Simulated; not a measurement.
**Bi: stress in a strained cell**

Aim: deform Bi (equal xx and yy strain of -3 %) and compute stress, forces and field gradients with LAPW, PAW and all-electron datasets made for the crystal.

Method: DFT PBEsol, scalar-relativistic.

### 1 The structure to begin with

It takes space group C2/m (No. 12, monoclinic). The conventional cell has a = 6.673 Å, b = 6.111 Å, c = 3.300 Å, α = 90.00°, β = 110.41°, γ = 90.00°. Around Bi (site symmetry m) lie 6 Bi at 3.15 to 3.31 Å.

As a file:

```cif
data_structure
_symmetry_space_group_name_H-M 'P 1'
_symmetry_Int_Tables_number 1
_cell_length_a 4.5240
_cell_length_b 4.5240
_cell_length_c 3.3001
_cell_angle_alpha 104.904
_cell_angle_beta 104.904
_cell_angle_gamma 84.968
_cell_volume 63.06
loop_
_atom_site_label
_atom_site_type_symbol
_atom_site_fract_x
_atom_site_fract_y
_atom_site_fract_z
_atom_site_occupancy
Bi1 Bi 0.25180 0.25180 0.14900 1
Bi2 Bi 0.74820 0.74820 0.85100 1
```

Atoms are numbered in the order of the input: Bi1, Bi2.

### 2 After the deformation

Space group C2/m before, C2/m after.

### 3 LAPW, all electrons

File input.yaml:

```yaml
crystal:
  lattice:
    - [3.2361916, -2.963738, 0.0]
    - [3.2361916, 2.963738, 0.0]
    - [-1.1164506, 0.0, 3.09291]
  atoms:
    - { symbol: Bi, position: [0.2518, 0.2518, 0.149] }
    - { symbol: Bi, position: [0.7482, 0.7482, 0.851] }
kpoints:
  mp_grid: { grid: [8, 8, 11] }
  band_path:
    path:
      - [0.0, 0.0, 0.0]
      - [-0.4869981226, 0.4869981226, 0.0]
      - [-0.5130018774, -0.4869981226, 0.0]
      - [-0.5, -0.5, 0.0]
      - [0.0, 0.0, 0.0]
      - [-0.5, -0.5, 0.5]
      - [-0.6713891722, -0.3286108278, 0.5]
      - [-0.3286108278, 0.3286108278, 0.5]
      - [0.0, 0.0, 0.5]
    npoints: 5
scf:
  occupations: { method: fermi_dirac, width: 0.05 }
hamiltonian:
  xc: pbesol
  pseudopotentials: { kind: all_electron, lapw: { basis_error: 0.00025 } }
output:
  forces: true
  stress: true
  eigenvalues: true
```

Run with:

```bash
> dft run input.yaml --threads 1 --pin off --max-ram 3072MiB --backend cpu --events-out ev --progress --plain --runs-dir out
```

The program printed:

```text
LAPW: plane waves up to 8.055 Å⁻¹, error target 2.5e-4 eV per atom; small_component_spin mean_spin; Bi in spheres of 1.534 Å, 37 of its electrons in bands, Dirac shells []
Engine: dft
Pseudopotentials: kind: all_electron
Pseudopotential: Bi, LAPW, valence charge 37, Koelling and Harmon's equation, gaussian nucleus
Functional definition: PBEsol
  exchange = pbesol_x
  correlation = pbesol_c
Crystal: 2 atoms, lattice volume = 59.330 Å³
Basis set: ecut = 247.17516667784193 eV, 525 PW (Γ), exchange–correlation at level 2
Bands: 45, of which v1, the nominal top of the filled ones, is band 37 counted from 1 (36 counted from 0)
Symmetry: 4 space group operations
Space group: C2/m (ITA 12), of the structure as read, at distance tolerance 3.9e-5 Å
k-points: 201 of 704
Non-local potential: Bi, projectors of the file, none
Initial density: superposition of atomic densities (chi_scale 0.1, normalization cell)
Initial wavefunctions: plane waves of lowest kinetic energy (no species holds an atomic orbital)
Functional: x = pbesol(κ = 0.804, μ = 0.12345679012345678), c = pbesol(β = 0.046)
iter 1 solved again at ethr=3.32e-5 eV; its pass at ethr=1.00e-1 eV (dr2=2.46e-2 eV) is discarded
SCF iter   1: F=—  HF=-1171102.804137 eV  |F-HF|=—  |Δ(HF+E_count)|=         —  Δρ=7.54e-3  dr2=2.47e-2  ethr=3.32e-5  ⟨swp⟩=3.1  Hψ=57445  notcnv=0
preconditioner: auto → LDOS  [metal: Δε(μ)=0.034 eV  Ē_g=23.555 eV  σ=0.050 eV  W_gap=0.17  n_scr=20 (ndim 8)  ℏωp=26.4 eV  f_vac=0.049  D(μ)=0.81/eV (n_scr^D=4)  β→1.0]
iter 2 solved again at ethr=4.81e-7 eV; its pass at ethr=3.32e-5 eV (dr2=3.56e-4 eV) is discarded
SCF iter   2: F=—  HF=-1171102.798646 eV  |F-HF|=—  |Δ(HF+E_count)|=   5.49e-3  Δρ=9.62e-4  dr2=3.56e-4  ethr=4.81e-7  ⟨swp⟩=2.0  Hψ=44817  notcnv=0
SCF iter   3: F=—  HF=-1171102.794281 eV  |F-HF|=—  |Δ(HF+E_count)|=   4.36e-3  Δρ=4.41e-4  dr2=6.92e-5  ethr=4.81e-7  ⟨swp⟩=3.0  Hψ=29162  notcnv=0
SCF iter   4: F=—  HF=-1171102.792863 eV  |F-HF|=—  |Δ(HF+E_count)|=         —  Δρ=1.54e-4  dr2=8.76e-6  ethr=9.35e-8  ⟨swp⟩=2.0  Hψ=26371  notcnv=0
the basis was enlarged: its passes take 102.6 KiB over the memory plan, 1 of 1 planned eigensolver slots
SCF iter   5: F=—  HF=-1171102.792783 eV  |F-HF|=—  |Δ(HF+E_count)|=   7.99e-5  Δρ=4.57e-5  dr2=6.50e-7  ethr=1.18e-8  ⟨swp⟩=2.8  Hψ=26617  notcnv=0
SCF iter   6: F=—  HF=-1171102.792781 eV  |F-HF|=—  |Δ(HF+E_count)|=   1.99e-6  Δρ=8.43e-6  dr2=5.92e-8  ethr=8.78e-10  ⟨swp⟩=3.0  Hψ=26984  notcnv=0
SCF iter   7: F=-1171102.792781 eV  HF=-1171102.792781 eV  |F-HF|=3.26e-9  |Δ(HF+E_count)|=   6.43e-8  Δρ=2.34e-6  dr2=2.29e-9  ethr=8.00e-11  ⟨swp⟩=2.0  Hψ=26372  notcnv=0
SCF 1 converged in 7 iterations: F = -1171102.792781 eV  dr2 = 2.29e-9
NSCF: frozen V_eff on 41 k-points
SCF converged after 7 iterations
Free energy (F): -1171102.792781 eV
Harris-Foulkes:  -1171102.792781 eV  (|F-HF|=3.26e-9)
Internal energy: -1171102.785718 eV  (E = F + TS)
E sigma→0 (E₀):  -1171102.789249 eV
Entropy (-TS):   -0.007063 eV (-3.531 meV/atom)
Fermi energy:    16.607858 eV
--- Per-component energies (eV) ---
  E_band       = -5149.941521
  E_kinetic    = 1355582.756468
  E_xc         = -21301.151700
  E_electrostatic = -2505384.390486  (all electrons and nuclei)
  E_smearing   = -0.007063  (= −TS)
  E_closure    = 0.000000  (closes the sum)
  E_atoms      = -1171094.363200  (free atoms, spherical and without spin; not in F)
  Σ components = -1171102.792781   (vs F -1171102.792781, Δ=0.00e0)
  Basis errors (estimates in eV, not in F): energy 8.2e-5 per atom: plane waves 7.5e-5 (4.1e-5 summed), levels above the bands 9.2e-88, relativity 6.4e-9, radial functions 7.4e-6, core shells 3.6e-8; eigenvalues (radial functions only) 1.2e-6; not estimated: angular momenta, meshes, grids; target (lapw.basis_error) 2.5e-4; muffin-tin radii Bi 1.534 Å
--- Forces (eV/Å), atoms counted from 1 ---
  atom   1  Bi     0.01033625     0.00000000     0.03347369
  atom   2  Bi    -0.01033625     0.00000000    -0.03347369
  max |Σ_I F_I| component: 0.00e0 eV/Å
--- Stress (GPa, compression-positive) ---
        6.749302       0.000000       0.562251
        0.000000       5.318130       0.000000
        0.562251       0.000000       4.383977
  P = ⅓ Tr σ = 5.4838 GPa (54.838 kbar)
--- Band table (eV; the first three rows and the last of 201) ---
  k-point 0: bands = ["-136.5973", "-136.5971", "-131.7435", "-131.7435", "-131.7435", "-131.7435", "-131.7386", "-131.7386", "-131.7381", "-131.7381", "-131.7347", "-131.7347", "-131.7346", "-131.7346", "-131.7333", "-131.7333", "-74.8132", "-74.8080", "-74.8071", "-74.8063", "-74.7937", "-74.7895", "-6.4968", "-6.3808", "-6.3502", "-6.3312", "-6.2076", "-6.1624", "-6.1371", "-6.1352", "-6.0745", "-5.9463", "2.5880", "7.8960", "13.1822", "13.4249", "19.2103", "20.4530", "20.5331", "21.0898", "21.1088", "24.4641", "25.0975", "25.4785", "26.4836"]
  k-point 1: bands = ["-136.5973", "-136.5971", "-131.7435", "-131.7435", "-131.7435", "-131.7435", "-131.7386", "-131.7386", "-131.7381", "-131.7381", "-131.7347", "-131.7347", "-131.7346", "-131.7346", "-131.7333", "-131.7333", "-74.8131", "-74.8079", "-74.8073", "-74.8065", "-74.7937", "-74.7895", "-6.4909", "-6.3642", "-6.3458", "-6.3075", "-6.2130", "-6.1704", "-6.1441", "-6.1427", "-6.0767", "-5.9506", "2.7136", "7.9143", "13.2694", "13.6224", "18.7187", "19.3617", "20.3353", "20.6858", "21.0545", "24.9336", "25.3243", "25.8085", "26.2299"]
  k-point 2: bands = ["-136.5973", "-136.5971", "-131.7435", "-131.7435", "-131.7435", "-131.7435", "-131.7386", "-131.7386", "-131.7381", "-131.7381", "-131.7347", "-131.7347", "-131.7346", "-131.7346", "-131.7333", "-131.7333", "-74.8131", "-74.8079", "-74.8077", "-74.8070", "-74.7936", "-74.7897", "-6.4746", "-6.3337", "-6.3196", "-6.2467", "-6.2271", "-6.1931", "-6.1678", "-6.1534", "-6.0832", "-5.9629", "3.0860", "7.9630", "13.5226", "14.1705", "16.4740", "18.7584", "19.7967", "20.2039", "20.7826", "24.3862", "25.1802", "26.0460", "26.5858"]
  k-point 200: bands = ["-136.5972", "-136.5972", "-131.7435", "-131.7435", "-131.7435", "-131.7435", "-131.7386", "-131.7386", "-131.7381", "-131.7381", "-131.7347", "-131.7347", "-131.7346", "-131.7346", "-131.7333", "-131.7333", "-74.8131", "-74.8092", "-74.8086", "-74.8077", "-74.7934", "-74.7901", "-6.3573", "-6.2875", "-6.2782", "-6.2682", "-6.2401", "-6.2097", "-6.1546", "-6.1459", "-6.0439", "-6.0218", "6.1850", "7.1861", "12.3192", "13.6028", "13.6252", "15.4374", "17.4442", "18.3636", "23.8862", "26.5117", "26.5704", "26.6523", "28.5786"]
```

Wall time 2 min (1 thread of Arm Neoverse V1, shared host); peak memory 0.92 GiB.

Read from it: pressure 5.48 GPa; no gap; largest force 0.035 eV/Å.

[end of part 1 of 2]
